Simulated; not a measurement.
# CoSi: a trial structure relaxed, part 3 of 3

Where does CoSi go from the start given, structure reported for this formula (P2_13, No. 198)?

DFT r2SCAN, scalar-relativistic, plane waves, PAW. The steps go on from the part before.

**4. Full relaxation (candidate A)**

The COD entry's cell or inner coordinates are ideal or old and differ from later refinements, so a difference from it is no clean test against experiment.

input.yaml

```yaml
crystal:
  lattice:
    - [4.3815230924, 0.0, 0.0]
    - [0.0, 4.3815230924, 0.0]
    - [0.0, 0.0, 4.3815230924]
  atoms:
    - { symbol: Co, position: [0.1452649182, 0.1452649182, 0.1452649182] }
    - { symbol: Co, position: [0.3547350818, 0.8547350818, 0.6452649182] }
    - { symbol: Co, position: [0.6452649182, 0.3547350818, 0.8547350818] }
    - { symbol: Co, position: [0.8547350818, 0.6452649182, 0.3547350818] }
    - { symbol: Si, position: [0.8434792224, 0.8434792224, 0.8434792224] }
    - { symbol: Si, position: [0.6565207776, 0.1565207776, 0.3434792224] }
    - { symbol: Si, position: [0.3434792224, 0.6565207776, 0.1565207776] }
    - { symbol: Si, position: [0.1565207776, 0.3434792224, 0.6565207776] }
basis:
  ecutwfc: 500
kpoints:
  mp_grid: { grid: [8, 8, 8] }
hamiltonian:
  xc: r2scan
scf:
  occupations: { method: gaussian, width: 0.1 }
output:
  forces: true
  stress: true
  eigenvalues: true
relax:
  adjacent_minimum: "off"
  f_tol: 0.01
  max_steps: 80
  cell: { stress_tol: 0.05 }
```

On the command line:

```bash
$ dft run input.yaml --threads 1 --pin off --max-ram 3072MiB --backend cpu --events-out ev --progress --plain --runs-dir out
```

What it wrote:

```text
Warning: RAYON_NUM_THREADS=1 ignored (pool sized by the plan → 1); use --threads N
Engine: dft, x86_64-unknown-linux-gnu
Pseudopotentials: kind: paw
Pseudopotential: Co, paw, valence charge 17, recommended cutoff 500 eV (meta_gga), Co.paw
Pseudopotential: Si, paw, valence charge 4, recommended cutoff 500 eV (meta_gga), Si.paw
Functional definition: r2SCAN
  parameter k0 = 0.174
  parameter k1 = 0.065
  parameter a1 = 4.9479
  exchange = r2scan_x(k0 = k0, k1 = k1, a1 = a1)
  correlation = r2scan_c
Crystal: 8 atoms, lattice volume = 84.115 Å³
Basis set: ecut = 500 eV, 2103 PW (Γ), exchange–correlation on 128×128×128 points (64 copies of the dense FFT grid, shifted against one another)
Bands: 51, of which v1, the nominal top of the filled ones, is band 42 counted from 1 (41 counted from 0)
Symmetry: 12 space group operations
Space group: P213 (ITA 198), of the structure as read, at distance tolerance 4.4e-5 Å
k-points: 45 of 512 (time reversal used)
Non-local potential: Co, projectors of the file, l = 0: 3, l = 1: 2, l = 2: 3, l = 3: 1
Non-local potential: Si, projectors of the file, l = 0: 2, l = 1: 2, l = 2: 2
PAW form: soft (Blöchl's): semilocal exchange-correlation on the pseudo side does not see the compensation charge
PAW frozen core: Co, regenerated for the run's functional (the file was generated under x = pbe(κ = 0.804, μ = 0.2195149727645171), c = pbe(β = 0.06672455060314922))
PAW frozen core: Si, regenerated for the run's functional (the file was generated under x = pbe(κ = 0.804, μ = 0.2195149727645171), c = pbe(β = 0.06672455060314922))
PAW one-centre angular grid: Co, 590 points (default); XC on 160 Gauss nodes
PAW one-centre angular grid: Si, 302 points (default); XC on 160 Gauss nodes
Initial density: superposition of atomic densities (neutral atoms: chi_scale 0, normalization atom), corrected by the library's trained network
Initial wavefunctions: pseudopotential atomic-orbital guess
Functional: x = r2scan, c = r2scan; τ floored in thin density (d = 2e-4 eV/Å³)
SCF iter   1: F=—  HF=-23086.104806 eV  |F-HF|=—  |Δ(HF+E_count)|=         —  Δρ=2.60e-2  dr2=4.25e-1  dr2_τ=2.27e-1  ethr=1.77e-3  ⟨swp⟩=7.0  Hψ=9140  notcnv=0  defer=9
preconditioner: auto → Kerker (q_TF=auto, 2.728 Å⁻¹)  [metal: Δε(μ)=0.034 eV  Ē_g=7.338 eV  σ=0.100 eV  W_gap=0.18  n_scr=26 (ndim 8)  ℏωp=29.2 eV  f_vac=0.000  D(μ)=1.12/eV (n_scr^D=6)]
SCF iter   2: F=—  HF=-23086.346520 eV  |F-HF|=—  |Δ(HF+E_count)|=   2.42e-1  Δρ=1.43e-2  dr2=8.40e-2  dr2_τ=1.44e-3  ethr=5.05e-4  ⟨swp⟩=2.0  Hψ=4089  notcnv=0  defer=122
SCF iter   3: F=—  HF=-23086.328711 eV  |F-HF|=—  |Δ(HF+E_count)|=   1.78e-2  Δρ=7.18e-3  dr2=3.79e-2  dr2_τ=3.85e-4  ethr=1.00e-4  ⟨swp⟩=2.0  Hψ=3364  notcnv=0  defer=122
SCF iter   4: F=—  HF=-23086.324886 eV  |F-HF|=—  |Δ(HF+E_count)|=   3.82e-3  Δρ=1.96e-3  dr2=2.84e-3  dr2_τ=1.01e-4  ethr=4.51e-5  ⟨swp⟩=2.2  Hψ=2822  notcnv=0  defer=122
SCF iter   5: F=—  HF=-23086.324993 eV  |F-HF|=—  |Δ(HF+E_count)|=   1.07e-4  Δρ=9.54e-4  dr2=4.46e-4  dr2_τ=3.35e-5  ethr=3.38e-6  ⟨swp⟩=2.0  Hψ=3265  notcnv=0  defer=122
SCF iter   6: F=—  HF=-23086.324953 eV  |F-HF|=—  |Δ(HF+E_count)|=   3.96e-5  Δρ=3.79e-4  dr2=6.99e-5  dr2_τ=1.13e-6  ethr=5.31e-7  ⟨swp⟩=2.0  Hψ=3325  notcnv=0  defer=122
SCF iter   7: F=—  HF=-23086.324933 eV  |F-HF|=—  |Δ(HF+E_count)|=   2.02e-5  Δρ=4.73e-5  dr2=1.09e-6  dr2_τ=2.28e-7  ethr=8.32e-8  ⟨swp⟩=2.4  Hψ=3216  notcnv=0  defer=122
SCF iter   8: F=—  HF=-23086.324934 eV  |F-HF|=—  |Δ(HF+E_count)|=   4.27e-7  Δρ=1.46e-5  dr2=1.12e-7  dr2_τ=7.16e-9  ethr=1.29e-9  ⟨swp⟩=2.6  Hψ=3931  notcnv=0  defer=122
SCF iter   9: F=-23086.324934 eV  HF=-23086.324934 eV  |F-HF|=4.95e-9  |Δ(HF+E_count)|=   6.40e-9  Δρ=5.23e-6  dr2=1.44e-8  dr2_τ=1.89e-10  ethr=1.19e-10  ⟨swp⟩=9.3  Hψ=9142  notcnv=0
SCF 1 converged in 9 iterations: F = -23086.324934 eV  dr2 = 1.44e-8
relax step   1: F+E_penalty+E_count = -23086.32493370 eV  Δ(F+E_penalty+E_count) = +0.000e0 eV  max|allowed force component| = 1.759e-2 eV/Å  Δτ_max = 0.0000 Å  P = +0.314 GPa  Ω = 84.115 Å³  (9 SCF iters, dr2 threshold 1.00e-7 eV, accepted)
Crystal: 8 atoms, lattice volume = 84.169 Å³
Initial density: handed on by an earlier stage of this run
Initial wavefunctions: those handed on with the density
iter 1 solved again at ethr=2.88e-8 eV; its pass at ethr=3.10e-3 eV (dr2=2.42e-5 eV) is discarded
SCF iter   1: F=—  HF=-23086.324910 eV  |F-HF|=—  |Δ(HF+E_count)|=         —  Δρ=1.73e-4  dr2=2.35e-5  dr2_τ=4.97e-4  ethr=2.88e-8  ⟨swp⟩=2.0  Hψ=9693  notcnv=0
preconditioner: auto → Kerker (q_TF=auto, 2.727 Å⁻¹)  [metal: Δε(μ)=0.148 eV  Ē_g=7.293 eV  σ=0.100 eV  W_gap=0.49  n_scr=26 (ndim 8)  ℏωp=29.2 eV  f_vac=0.000  D(μ)=1.14/eV (n_scr^D=6)]
SCF iter   2: F=—  HF=-23086.325069 eV  |F-HF|=—  |Δ(HF+E_count)|=   1.59e-4  Δρ=9.78e-5  dr2=7.68e-6  dr2_τ=6.27e-7  ethr=2.80e-8  ⟨swp⟩=2.0  Hψ=4190  notcnv=0
SCF iter   3: F=—  HF=-23086.325069 eV  |F-HF|=—  |Δ(HF+E_count)|=   4.39e-7  Δρ=7.96e-5  dr2=3.76e-6  dr2_τ=4.47e-8  ethr=9.14e-9  ⟨swp⟩=2.0  Hψ=3075  notcnv=0
SCF iter   4: F=—  HF=-23086.325068 eV  |F-HF|=—  |Δ(HF+E_count)|=   7.27e-7  Δρ=2.84e-5  dr2=8.22e-7  dr2_τ=5.29e-8  ethr=4.48e-9  ⟨swp⟩=2.0  Hψ=3104  notcnv=0
SCF iter   5: F=-23086.325068 eV  HF=-23086.325068 eV  |F-HF|=1.82e-9  |Δ(HF+E_count)|=   1.80e-7  Δρ=7.46e-6  dr2=2.71e-8  dr2_τ=1.10e-9  ethr=2.94e-10  ⟨swp⟩=2.9  Hψ=8483  notcnv=0
SCF 2 converged in 5 iterations: F = -23086.325068 eV  dr2 = 2.71e-8
relax step   2: F+E_penalty+E_count = -23086.32506805 eV  Δ(F+E_penalty+E_count) = -1.344e-4 eV  max|allowed force component| = 1.320e-2 eV/Å  Δτ_max = 0.0007 Å  P = +0.140 GPa  Ω = 84.169 Å³  energy of the carried Pulay correction = -2.495e-5 eV  (5 SCF iters, dr2 threshold 2.47e-7 eV, accepted)
Crystal: 8 atoms, lattice volume = 84.215 Å³
iter 1 solved again at ethr=1.99e-7 eV; its pass at ethr=3.10e-3 eV (dr2=1.67e-4 eV) is discarded
SCF iter   1: F=—  HF=-23086.324199 eV  |F-HF|=—  |Δ(HF+E_count)|=         —  Δρ=4.39e-4  dr2=1.58e-4  dr2_τ=3.56e-3  ethr=1.99e-7  ⟨swp⟩=2.0  Hψ=8527  notcnv=0
preconditioner: auto → Kerker (q_TF=auto, 2.727 Å⁻¹)  [metal: Δε(μ)=0.148 eV  Ē_g=7.287 eV  σ=0.100 eV  W_gap=0.49  n_scr=26 (ndim 8)  ℏωp=29.2 eV  f_vac=0.000  D(μ)=1.13/eV (n_scr^D=6)]
SCF iter   2: F=—  HF=-23086.325228 eV  |F-HF|=—  |Δ(HF+E_count)|=   1.03e-3  Δρ=1.81e-4  dr2=3.06e-5  dr2_τ=4.95e-6  ethr=1.88e-7  ⟨swp⟩=2.0  Hψ=4190  notcnv=0
SCF iter   3: F=—  HF=-23086.325182 eV  |F-HF|=—  |Δ(HF+E_count)|=   4.59e-5  Δρ=9.72e-5  dr2=9.54e-6  dr2_τ=5.09e-7  ethr=3.64e-8  ⟨swp⟩=2.0  Hψ=3470  notcnv=0
SCF iter   4: F=—  HF=-23086.325181 eV  |F-HF|=—  |Δ(HF+E_count)|=   1.39e-6  Δρ=1.12e-4  dr2=6.03e-6  dr2_τ=5.49e-8  ethr=1.14e-8  ⟨swp⟩=2.0  Hψ=3322  notcnv=0
SCF iter   5: F=—  HF=-23086.325180 eV  |F-HF|=—  |Δ(HF+E_count)|=   9.98e-7  Δρ=2.70e-5  dr2=2.54e-7  dr2_τ=4.78e-9  ethr=7.18e-9  ⟨swp⟩=2.0  Hψ=3043  notcnv=0
SCF iter   6: F=—  HF=-23086.325180 eV  |F-HF|=—  |Δ(HF+E_count)|=   1.59e-8  Δρ=9.32e-6  dr2=5.29e-8  dr2_τ=1.25e-9  ethr=3.03e-10  ⟨swp⟩=2.0  Hψ=4010  notcnv=0
SCF iter   7: F=-23086.325180 eV  HF=-23086.325180 eV  |F-HF|=1.13e-9  |Δ(HF+E_count)|=   5.59e-9  Δρ=3.07e-6  dr2=3.69e-9  dr2_τ=7.78e-11  ethr=5.85e-11  ⟨swp⟩=4.1  Hψ=6936  notcnv=0
SCF 3 converged in 7 iterations: F = -23086.325180 eV  dr2 = 3.69e-9
relax step   3: F+E_penalty+E_count = -23086.32517957 eV  Δ(F+E_penalty+E_count) = -1.115e-4 eV  max|allowed force component| = 2.256e-3 eV/Å  Δτ_max = 0.0020 Å  P = -0.039 GPa  Ω = 84.215 Å³  energy of the carried Pulay correction = -4.678e-5 eV  (7 SCF iters, dr2 threshold 4.92e-8 eV, accepted)
Initial wavefunctions: pseudopotential atomic-orbital guess (no wavefunctions were taken with the density)
iter 1 solved again at ethr=1.85e-6 eV; its pass at ethr=3.10e-3 eV (dr2=1.55e-3 eV) is discarded
SCF iter   1: F=—  HF=-23086.325270 eV  |F-HF|=—  |Δ(HF+E_count)|=         —  Δρ=5.91e-6  dr2=9.37e-9  dr2_τ=5.40e-9  ethr=1.85e-6  ⟨swp⟩=3.0  Hψ=13957  notcnv=0
eigensolver tolerance schedule: the retry pair's looser diagonalisation over-reported the residual by 165786.57 of it (diagonalisation noise at an unbounded share of the residual, at the tolerance the schedule requests for it); recorded, not acted on — ethr = c·dr2/N_el stays at c = 1.0e-1
preconditioner: auto → Kerker (q_TF=auto, 2.727 Å⁻¹)  [metal: Δε(μ)=0.148 eV  Ē_g=7.288 eV  σ=0.100 eV  W_gap=0.49  n_scr=26 (ndim 8)  ℏωp=29.2 eV  f_vac=0.000  D(μ)=1.13/eV (n_scr^D=6)]
SCF iter   2: F=—  HF=-23086.325235 eV  |F-HF|=—  |Δ(HF+E_count)|=   3.52e-5  Δρ=1.36e-5  dr2=1.02e-7  dr2_τ=3.06e-9  ethr=1.12e-11  ⟨swp⟩=4.0  Hψ=6593  notcnv=0
SCF iter   3: F=—  HF=-23086.325235 eV  |F-HF|=—  |Δ(HF+E_count)|=   9.98e-9  Δρ=2.51e-6  dr2=3.35e-9  dr2_τ=1.11e-9  ethr=1.12e-11  ⟨swp⟩=2.0  Hψ=4190  notcnv=0
SCF iter   4: F=—  HF=-23086.325235 eV  |F-HF|=—  |Δ(HF+E_count)|=  5.68e-10  Δρ=3.25e-6  dr2=5.14e-9  dr2_τ=4.40e-10  ethr=3.99e-12  ⟨swp⟩=2.0  Hψ=3444  notcnv=0
SCF iter   5: F=—  HF=-23086.325235 eV  |F-HF|=—  |Δ(HF+E_count)|=  4.37e-11  Δρ=1.84e-6  dr2=1.79e-9  dr2_τ=7.99e-11  ethr=3.99e-12  ⟨swp⟩=1.0  Hψ=2295  notcnv=0
SCF iter   6: F=-23086.325235 eV  HF=-23086.325235 eV  |F-HF|=2.18e-11  |Δ(HF+E_count)|=  1.49e-10  Δρ=1.15e-7  dr2=8.69e-12  dr2_τ=1.09e-12  ethr=1.00e-12  ⟨swp⟩=4.2  Hψ=9604  notcnv=0
SCF 4 converged in 6 iterations: F = -23086.325235 eV  dr2 = 8.69e-12
relax step   4: F+E_penalty+E_count = -23086.32523470 eV  Δ(F+E_penalty+E_count) = -5.513e-5 eV  max|allowed force component| = 2.259e-3 eV/Å  Δτ_max = 0.0000 Å  P = -0.038 GPa  Ω = 84.215 Å³  stress off target by 3.79e-2 GPa  SCF on the basis re-selected at this cell (its energy is not comparable with the rows above)  (6 SCF iters)
basis re-selected at this cell: Δ(F+E_penalty+E_count) = -5.513e-5 eV, ΔP = +0.001 GPa vs the last step (what re-selecting the basis moved, of the pressure what is left beyond the Pulay correction that the steps carried, after the strain that the cell walked since its last selection, with what the two solves' SCF thresholds leave and, on support functions, any second-order correction that the steps lacked; it is no measure of the basis error at this ecutwfc). This SCF's stress stands 3.79e-2 GPa from its target on what of the cell is left free (relax.cell.stress_tol is 5.00e-2 GPa) and its largest allowed force component is 2.26e-3 eV/Å (relax.f_tol is 1.00e-2 eV/Å): within both
SCF converged after 6 iterations
Free energy (F): -23086.325235 eV
Harris-Foulkes:  -23086.325235 eV  (|F-HF|=2.18e-11)
Internal energy: -23086.319565 eV  (E = F + TS)
E sigma→0 (E₀):  -23086.322400 eV
Entropy (-TS):   -0.005670 eV (-0.709 meV/atom)
Fermi energy:    17.272200 eV
--- Per-component energies (eV) ---
  E_band       = -994.183444
  E_kinetic    = 2021.344890
  E_local      = -14062.958547  (includes V_loc(G=0)·N_el)
  E_nonlocal   = 1928.724593
  E_hartree    = 6127.008781
  E_xc         = -851.398789
  E_vxc        = -1143.678104  (∫ρ·V_xc dr)
  E_paw        = -8183.473063  (= ΣΔE_a)
  E_vpaw       = -2061.022185  (= ΣTr[D̂ρ^β])
  E_aug_tail   = 0.000160  (compensation charges beyond the density's cutoff)
  E_vtau       = 69.387782  (kinetic-family band-sum trace: ∫τ·v_τ [+ j·A + Jᵃ·Aᵃ] dr)
  E_ewald      = -10064.081032
  E_core_change = -1.486557  (= ΣΔE_core)
  E_smearing   = -0.005670  (= −TS)
  E_closure    = 0.000000  (closes the sum)
  Σ components = -23086.325235   (vs F -23086.325235, Δ=0.00e0)
--- Forces (eV/Å), atoms counted from 1 ---
  atom   1  Co     0.00225896     0.00225896     0.00225896
  atom   2  Co    -0.00225896    -0.00225896     0.00225896
  atom   3  Co     0.00225896    -0.00225896    -0.00225896
  atom   4  Co    -0.00225896     0.00225896    -0.00225896
  atom   5  Si     0.00112577     0.00112577     0.00112577
  atom   6  Si    -0.00112577    -0.00112577     0.00112577
  atom   7  Si     0.00112577    -0.00112577    -0.00112577
  atom   8  Si    -0.00112577     0.00112577    -0.00112577
  max |Σ_I F_I| component: 1.02e-16 eV/Å
--- Stress (GPa, compression-positive) ---
       -0.037882      -0.000000       0.000000
       -0.000000      -0.037882       0.000000
        0.000000       0.000000      -0.037882
  P = ⅓ Tr σ = -0.0379 GPa (-0.379 kbar)
--- Band table (eV; the first three rows and the last of 45) ---
  k-point 0: bands = ["-81.1199", "-81.1066", "-81.1066", "-81.1066", "-43.0538", "-43.0538", "-43.0538", "-43.0043", "-42.9882", "-42.9882", "-42.9882", "-42.9455", "-42.9455", "-42.9273", "-42.9273", "-42.9273", "2.5057", "8.4644", "8.4644", "8.4644", "11.2347", "11.2347", "11.2347", "13.1319", "13.1319", "13.1319", "13.8586", "13.8795", "13.8795", "14.3069", "14.3069", "14.3069", "14.7075", "14.7075", "14.7075", "16.2182", "16.2182", "16.2182", "16.3683", "16.3683", "17.2474", "17.2474", "17.2474", "20.1111", "20.1111", "20.1111", "20.3946", "20.3946", "21.0903", "21.0903", "21.0903"]
  k-point 1: bands = ["-81.1196", "-81.1081", "-81.1065", "-81.1056", "-43.0584", "-43.0545", "-43.0476", "-43.0057", "-42.9952", "-42.9899", "-42.9794", "-42.9451", "-42.9438", "-42.9289", "-42.9286", "-42.9264", "2.6319", "7.6050", "8.5447", "9.0818", "10.7674", "11.3089", "11.8687", "12.4914", "12.8597", "13.7165", "13.7346", "13.9079", "14.0862", "14.2567", "14.3039", "14.3188", "14.6225", "14.6873", "14.9337", "16.0832", "16.0998", "16.3392", "16.3737", "16.4013", "17.0407", "17.1990", "17.5642", "19.5669", "19.6671", "19.9154", "20.0790", "20.7382", "21.3046", "21.3316", "21.6271"]
  k-point 2: bands = ["-81.1184", "-81.1101", "-81.1061", "-81.1050", "-43.0610", "-43.0563", "-43.0401", "-43.0099", "-42.9997", "-42.9937", "-42.9695", "-42.9442", "-42.9396", "-42.9320", "-42.9310", "-42.9266", "3.0067", "6.5390", "8.7799", "9.5909", "10.5501", "11.4721", "11.8090", "12.3817", "12.5967", "13.3682", "13.9797", "13.9879", "14.2215", "14.3256", "14.3523", "14.3959", "14.5912", "14.7534", "15.0865", "15.8005", "16.0436", "16.2584", "16.3940", "16.5194", "16.8882", "17.0614", "18.0286", "19.1096", "19.1840", "19.3969", "19.9380", "21.1069", "21.5532", "21.6319", "22.3319"]
  k-point 44: bands = ["-81.1099", "-81.1099", "-81.1099", "-81.1099", "-43.0472", "-43.0472", "-43.0472", "-43.0472", "-42.9777", "-42.9777", "-42.9777", "-42.9777", "-42.9265", "-42.9265", "-42.9265", "-42.9265", "7.1176", "7.1176", "7.1176", "7.1176", "9.6794", "9.6794", "9.6794", "9.6794", "13.9393", "13.9393", "13.9393", "13.9393", "14.1602", "14.1602", "14.1602", "14.1602", "15.7783", "15.7783", "15.7783", "15.7783", "15.8970", "15.8970", "15.8970", "15.8970", "17.0375", "17.0375", "17.0375", "17.0375", "23.3046", "23.3046", "23.3046", "23.3046", "23.5063", "23.5063", "23.5063"]
--- Relaxed structure (3 steps of the walk, 3 accepted, 1 SCFs on fresh bases) ---
  F+E_penalty+E_count = -23086.32523470 eV   max|allowed force component| = 2.259e-3 eV/Å   (the final SCF, on the basis selected at the relaxed cell)
  cell:  # Å, volume = 84.2151 Å³
    - [4.383254713006429, -1.925929944387236e-34, 1.7654357823549663e-34]
    - [-2.0864241064195054e-34, 4.383254713006429, 0.0]
    - [1.7654357823549663e-34, 0.0, 4.383254713006429]
  atoms:
    - { symbol: Co, position: [0.1456191333604489, 0.1456191333604489, 0.1456191333604489] }
    - { symbol: Co, position: [0.3543808666395511, 0.854380866639551, 0.6456191333604488] }
    - { symbol: Co, position: [0.6456191333604488, 0.3543808666395511, 0.854380866639551] }
    - { symbol: Co, position: [0.854380866639551, 0.6456191333604488, 0.3543808666395511] }
    - { symbol: Si, position: [0.8435807259872544, 0.8435807259872544, 0.8435807259872544] }
    - { symbol: Si, position: [0.6564192740127456, 0.1564192740127455, 0.34358072598725453] }
    - { symbol: Si, position: [0.34358072598725453, 0.6564192740127456, 0.1564192740127455] }
    - { symbol: Si, position: [0.1564192740127455, 0.34358072598725453, 0.6564192740127456] }
```

It took 2.1 min on 1 thread of Intel Xeon Platinum 8259CL at 2.50GHz (Skylake/Cascade Lake), shared host; peak memory 0.6 GiB.

The steps of the relaxation:

```
step  E - E(step 1) (eV/cell)  largest force component (eV/Å)  pressure (GPa)  volume (Å³)
   1                   0.0000                          0.0176            0.31        84.12
   2                  -0.0001                          0.0132            0.14        84.17
   3                  -0.0002                          0.0023           -0.04        84.22
   4                  -0.0003                          0.0023           -0.04        84.22
```

Step 1 is the start. Step 4 repeats the geometry before it on a plane-wave basis chosen anew for that cell, so its energy need not be comparable with the rows above.

|  | before | after | change |
| --- | --- | --- | --- |
| a (Å) | 4.382 | 4.383 | 0.0 % |
| b (Å) | 4.382 | 4.383 | 0.0 % |
| c (Å) | 4.382 | 4.383 | 0.0 % |
| volume (Å³/atom) | 10.51 | 10.53 | +0.1 % |
| shortest distance (Å) | 2.290 | 2.293 | +0.1 % |
| space group (0.01 Å) | P2_13 | P2_13 | same |

Forces and stress were held to the start's 12 operations: a distortion of lower symmetry was not tested.

**5. Variant: dr2_threshold 1.0e-09**

input.yaml

```yaml
crystal:
  lattice:
    - [4.383254713, 0.0, 0.0]
    - [0.0, 4.383254713, 0.0]
    - [0.0, 0.0, 4.383254713]
  atoms:
    - { symbol: Co, position: [0.1456191334, 0.1456191334, 0.1456191334] }
    - { symbol: Co, position: [0.3543808666, 0.8543808666, 0.6456191334] }
    - { symbol: Co, position: [0.6456191334, 0.3543808666, 0.8543808666] }
    - { symbol: Co, position: [0.8543808666, 0.6456191334, 0.3543808666] }
    - { symbol: Si, position: [0.843580726, 0.843580726, 0.843580726] }
    - { symbol: Si, position: [0.656419274, 0.156419274, 0.343580726] }
    - { symbol: Si, position: [0.343580726, 0.656419274, 0.156419274] }
    - { symbol: Si, position: [0.156419274, 0.343580726, 0.656419274] }
basis:
  ecutwfc: 500
kpoints:
  mp_grid: { grid: [8, 8, 8] }
hamiltonian:
  xc: r2scan
scf:
  occupations: { method: gaussian, width: 0.1 }
  convergence: { dr2_threshold: 1.0e-09 }
output:
  forces: true
  eigenvalues: true
  stress: true
```

On the command line:

```bash
$ dft run input.yaml --threads 1 --pin off --max-ram 3072MiB --backend cpu --events-out ev --progress --plain --runs-dir out
```

What it wrote (excerpt; [...] marks lines left out):

```text
Warning: output.stress: scf.convergence.dr2_threshold = 1e-9 eV is looser than the 8e-10 eV advised for a printed stress (1e-10 eV for each atom of the cell: 8). What an SCF threshold leaves in a stress goes as its square root, and in the free energy as the threshold itself, and one [...]
Warning: RAYON_NUM_THREADS=1 ignored (pool sized by the plan → 1); use --threads N
[...]
[... 3 set-up lines as earlier in the session ...]
[...]
  atom   2  Co    -0.00226151    -0.00226151     0.00226151
  atom   3  Co     0.00226151    -0.00226151    -0.00226151
  atom   4  Co    -0.00226151     0.00226151    -0.00226151
  atom   5  Si     0.00112620     0.00112620     0.00112620
  atom   6  Si    -0.00112620    -0.00112620     0.00112620
  atom   7  Si     0.00112620    -0.00112620    -0.00112620
  atom   8  Si    -0.00112620     0.00112620    -0.00112620
[...]
--- Stress (GPa, compression-positive) ---
       -0.037869      -0.000000       0.000000
       -0.000000      -0.037869      -0.000000
        0.000000       0.000000      -0.037869
  P = ⅓ Tr σ = -0.0379 GPa (-0.379 kbar)
--- Band table (eV; the first three rows and the last of 45) ---
[...]
```

Wall time 35 s (1 thread of Intel Xeon Platinum 8259CL at 2.50GHz (Skylake/Cascade Lake), shared host); peak memory 0.58 GiB.

```csv
run,ending,energy change,pressure (GPa),gap (eV),force (eV/Å),cycles,time
step 4,converged,0,0.0,0.00,0.00,-,2.1 min
variant,converged,0.0 meV/atom,0.0,0.00,0.00,10,35 s
```

With the changed convergence setting the energy agrees within 0.5 meV/atom.

**6. Results**

What follows sums up all 3 parts.

Formation energies count from the elements, computed with the same settings in runs not shown here.

Rows marked E are candidates relaxed earlier by the same steps.

```
candidate                                                             start  space group at the end  atoms  volume (Å³/atom)  energy above the lowest (meV/atom)  gap on the mesh (eV)  formation energy (eV/atom)  largest moment (μB)
        A              structure reported for this formula (P2_13, No. 198)                   P2_13      8             10.53                                 0.0                  0.00                      -0.494                 0.00
       E1  structure listed in a database for this formula (Pm-3m, No. 221)                   Pm-3m      2             10.55                               153.6                  0.00                      -0.340                 0.97
```

What this shows: A (P2_13) is lowest, 154 meV/atom under E1. Other structures, not tried here, may lie lower. With -0.49 eV/atom the lowest lies under the elements, which doesn't yet make it stable against other compounds of them. A spin-polarised run here lost its starting moments, which speaks against magnetism, though one start doesn't rule it out.
